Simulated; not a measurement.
# SnH₂+ (doublet): one geometry, many settings at scale of all distances = 1.506, part 2 of 2

Gaussian basis; the settings change from run to run.

### 9 CCSD(T) on UHF/def2-TZVP

Input file in.yaml:

```yaml
crystal:
  periodic: [false, false, false]
  atoms:
    - {symbol: Sn, position_ang: [0.000000, 0.000000, 0.000000]}
    - {symbol: H, position_ang: [0.000000, 0.000000, -2.493032]}
    - {symbol: H, position_ang: [0.000000, 0.000000, 2.493032]}
basis:
  gaussian: {orbitals: def2-TZVP, point_charges: [{charge: 1.00, position_ang: [4.083, 0.801, 0.702]}]}
total_charge: 1
magnetization: {spin_polarized: true, initial_magnetization: 1}
correlation: {method: ccsd_t, electrons: outside_noble_gas}
scf: {lower_state_search: off}
```

On the command line:

```
$ dft run in.yaml --threads 1 --pin off --events-out ev --progress --plain --max-ram 2393MiB
```

The log of the run:

```text
Functional definition: HF
  name "HF"
  cite "Fock, Z. Phys. 61, 126 (1930) doi:10.1007/BF01340294"
  parent pbe
  exchange = exact_x
  correlation = 0
these checks for a lower state are left out or cut short: stability, starts, cluster_reference, orbital_swaps, neighbouring_geometries, increment
578 factors; integrals over basis functions are off by at most 1.0e-3 eV
mean field evaluation 1: about -5821.2917 eV, gradient 7.0e0 eV
mean field evaluation 2: about -5821.2903 eV, gradient 7.0e0 eV
mean field evaluation 4: about -5822.5519 eV, gradient 2.7e0 eV
mean field evaluation 8: about -5822.8810 eV, gradient 5.7e-2 eV
mean field -5822.88099178 eV, -213.9869295575 hartree, gradient 2.5e-6 eV, S^2 1.201648; 0 other end points of the search recorded, 0 dependent functions left out
9 core orbitals not correlated: weight in the atoms' cores, before any rotation towards them, 1.000 or more for the frozen orbitals, at most 0.000 for the correlated occupied ones
reference -5822.88099178 eV, -213.9869295575 hartree; 3, 2 occupied and 50, 51 virtual orbitals, 578 factors
second order -1.25350534 eV of doubles, -0.00000000 eV of singles
cycle   1  -1.55478640 eV  change   -3.0e-1 eV  update   6.9e-2
cycle   2  -1.79081840 eV  change   -2.4e-1 eV  update   4.6e-2
cycle   3  -1.92085418 eV  change   -1.3e-1 eV  update   3.0e-2
cycle   4  -1.99158567 eV  change   -7.1e-2 eV  update   1.6e-2
cycle   5  -2.01567516 eV  change   -2.4e-2 eV  update   7.6e-3
cycle   6  -2.01979481 eV  change   -4.1e-3 eV  update   4.4e-3
cycle   7  -2.02325539 eV  change   -3.5e-3 eV  update   3.2e-3
cycle   8  -2.02297320 eV  change    2.8e-4 eV  update   2.1e-3
cycle   9  -2.02263357 eV  change    3.4e-4 eV  update   1.3e-3
cycle  10  -2.02311091 eV  change   -4.8e-4 eV  update   8.7e-4
cycle  11  -2.02309846 eV  change    1.2e-5 eV  update   7.3e-4
cycle  12  -2.02300949 eV  change    8.9e-5 eV  update   6.0e-4
cycle  13  -2.02314122 eV  change   -1.3e-4 eV  update   4.0e-4
cycle  14  -2.02367435 eV  change   -5.3e-4 eV  update   2.1e-4
cycle  15  -2.02375739 eV  change   -8.3e-5 eV  update   1.3e-4
cycle  16  -2.02367543 eV  change    8.2e-5 eV  update   1.0e-4
cycle  17  -2.02355349 eV  change    1.2e-4 eV  update   8.0e-5
cycle  18  -2.02354248 eV  change    1.1e-5 eV  update   5.3e-5
cycle  19  -2.02359803 eV  change   -5.6e-5 eV  update   3.1e-5
cycle  20  -2.02363001 eV  change   -3.2e-5 eV  update   1.5e-5
cycle  21  -2.02364936 eV  change   -1.9e-5 eV  update   8.3e-6
cycle  22  -2.02365947 eV  change   -1.0e-5 eV  update   4.5e-6
cycle  23  -2.02366175 eV  change   -2.3e-6 eV  update   2.9e-6
perturbative correction -0.07085967 eV, -0.0026040447 hartree
Total energy: -5824.97551320 eV, -214.0639017999 hartree
Checks for a lower state left out: stability, starts, cluster_reference, orbital_swaps, neighbouring_geometries, increment
```

Wall time 1.6 s (1 thread of Arm Neoverse V1, shared host).

From the report: ⟨S²⟩ of the determinant 1.202 (pure doublet: 0.75); correlation -2.0945 eV; T1 0.074; largest double amplitude 0.21.

### 10 CCSDT/def2-TZVP

Input file in.yaml:

```yaml
crystal:
  periodic: [false, false, false]
  atoms:
    - {symbol: Sn, position_ang: [0.000000, 0.000000, 0.000000]}
    - {symbol: H, position_ang: [0.000000, 0.000000, -2.493032]}
    - {symbol: H, position_ang: [0.000000, 0.000000, 2.493032]}
basis:
  gaussian: {orbitals: def2-TZVP}
total_charge: 1
magnetization: {spin_polarized: true, initial_magnetization: 1}
hamiltonian: {xc: {name: PBE0}}
correlation: {method: ccsdt, electrons: outside_noble_gas, diis_vectors: 2}
scf: {lower_state_search: off}
```

Same command.

The log of the run:

```text
Functional definition: PBE0
  name "PBE0"
  cite "Adamo & Barone, J. Chem. Phys. 110, 6158 (1999) doi:10.1063/1.478522"
  cite "Perdew, Burke & Ernzerhof, Phys. Rev. Lett. 77, 3865 (1996) doi:10.1103/PhysRevLett.77.3865"
  parent pbe
  parameter a = 0.25
  parameter kappa = 0.804
  parameter beta = 0.06672455060314922
  exchange = (1 - a)*pbe_x(kappa = kappa, mu = beta*pi^2/3) + a*exact_x
  correlation = pbe_c(beta = beta)
these checks for a lower state are left out or cut short: stability, starts, cluster_reference, orbital_swaps, neighbouring_geometries, increment
996 factors; integrals over basis functions are off by at most 2.0e-7 eV
mean field evaluation 1: about -5851.1340 eV, gradient 6.4e0 eV
mean field evaluation 2: about -5851.1300 eV, gradient 6.4e0 eV
mean field evaluation 4: about -5851.8270 eV, gradient 1.5e0 eV
mean field evaluation 8: about -5851.8703 eV, gradient 7.0e-3 eV
mean field evaluation 16: about -5851.8703 eV, gradient 1.5e-6 eV
mean field -5851.87025062 eV, -215.0522651701 hartree, gradient 3.9e-7 eV, S^2 0.898734; 0 other end points of the search recorded, 0 dependent functions left out
9 core orbitals not correlated: weight in the atoms' cores, before any rotation towards them, 1.000 or more for the frozen orbitals, at most 0.000 for the correlated occupied ones
reference -5825.77833100 eV, -214.0934048099 hartree; 3, 2 occupied and 50, 51 virtual orbitals, 996 factors
second order -1.63252791 eV of doubles, -0.21062359 eV of singles
cycle   1  -2.13622263 eV  change   -2.9e-1 eV  update   6.7e-2
cycle   2  -2.38800188 eV  change   -2.5e-1 eV  update   4.1e-2
cycle   3  -2.43123859 eV  change   -4.3e-2 eV  update   2.7e-2
cycle   4  -2.50981555 eV  change   -7.9e-2 eV  update   2.1e-2
cycle   5  -2.55372406 eV  change   -4.4e-2 eV  update   1.2e-2
cycle   6  -2.55086122 eV  change    2.9e-3 eV  update   4.8e-3
cycle   7  -2.54748540 eV  change    3.4e-3 eV  update   2.4e-3
cycle   8  -2.54618777 eV  change    1.3e-3 eV  update   1.0e-3
cycle   9  -2.54490212 eV  change    1.3e-3 eV  update   6.6e-4
cycle  10  -2.54325859 eV  change    1.6e-3 eV  update   4.6e-4
cycle  11  -2.54277923 eV  change    4.8e-4 eV  update   2.1e-4
cycle  12  -2.54250464 eV  change    2.7e-4 eV  update   1.4e-4
cycle  13  -2.54230630 eV  change    2.0e-4 eV  update   8.2e-5
cycle  14  -2.54231303 eV  change   -6.7e-6 eV  update   5.2e-5
cycle  15  -2.54232101 eV  change   -8.0e-6 eV  update   3.6e-5
cycle  16  -2.54233197 eV  change   -1.1e-5 eV  update   1.9e-5
cycle  17  -2.54233420 eV  change   -2.2e-6 eV  update   1.0e-5
cycle  18  -2.54234061 eV  change   -6.4e-6 eV  update   6.6e-6
cycle  19  -2.54234411 eV  change   -3.5e-6 eV  update   3.9e-6
cycle  20  -2.54234783 eV  change   -3.7e-6 eV  update   2.9e-6
cycle  21  -2.54235279 eV  change   -5.0e-6 eV  update   2.3e-6
cycle  22  -2.54235587 eV  change   -3.1e-6 eV  update   1.5e-6
cycle  23  -2.54235720 eV  change   -1.3e-6 eV  update   9.6e-7
cycle  24  -2.54235799 eV  change   -7.9e-7 eV  update   5.7e-7
cycle  25  -2.54235807 eV  change   -7.9e-8 eV  update   3.0e-7
cycle  26  -2.54235790 eV  change    1.7e-7 eV  update   2.0e-7
cycle  27  -2.54235762 eV  change    2.9e-7 eV  update   1.5e-7
cycle  28  -2.54235742 eV  change    1.9e-7 eV  update   1.1e-7
cycle  29  -2.54235737 eV  change    5.5e-8 eV  update   8.5e-8
Total energy: -5828.32068837 eV, -214.1868347199 hartree
Checks for a lower state left out: stability, starts, cluster_reference, orbital_swaps, neighbouring_geometries, increment
```

Run time: 20 s. Hardware: 1 thread of Arm Neoverse V1, shared host; peak memory 0.31 GiB.

From the report: ⟨S²⟩ of the determinant 0.899 (pure doublet: 0.75); correlation -2.5424 eV; T1 0.020; largest double amplitude 0.25. The orbitals are Kohn-Sham ones, so correlation energy and T1 don't compare with those on Hartree-Fock orbitals.

### 11 The runs in one table

Where basis and cores are those of an earlier FCI/def2-TZVP run (-5828.4045 eV), and the state is the same kind, the miss against it is given. † marks a result that the program doubts.

```tsv
level	correlated	functions	energy (eV)	from FCI (meV)	time
CCSD(T)/def2-SVP (on B3LYP orbitals)	outside noble gas	36	-5827.9195		2.7 s
CISD/def2-SVPD	outside noble gas	48	-5827.9154		1.3 s
MRCISD+Q(3,6)/def2-mTZVP (relativity set)	outside noble gas	42	-5828.1642		3.8 s
HF/def2-SVPD		48	-5826.1629		0.81 s
BCCD on UHF/def2-SVP	outside noble gas	36	-5827.9460		2.5 s
BCCD(T) on UHF/def2-SVP	outside noble gas	36	-5828.0056		1.1 s
CCSDT on ROHF/def2-TZVP †	outside noble gas	62	-5828.4029	1.6	22 s
CCSD(T) on UHF/def2-TZVP (beside a point charge)	outside noble gas	62	-5824.9755		1.6 s
CCSDT/def2-TZVP (on PBE0 orbitals)	outside noble gas	62	-5828.3207	83.8	20 s
```

### 12 Summary of results

This closing draws on all 2 parts.

| quantity | value |
| --- | --- |
| runs | 9 |
| quickest | HF/def2-SVPD, 0.81 s |
| slowest | CCSDT on ROHF/def2-TZVP †, 22 s |

Total energies in different bases, with other cores or another treatment of relativity can't be set against each other. CCSDT on ROHF/def2-TZVP † took 27 times as long as HF/def2-SVPD; the jobs differ in more than the method. Among the correlated runs with a miss given, it spans +2 to +84 meV. Cores frozen from Kohn-Sham orbitals shift the total energy.
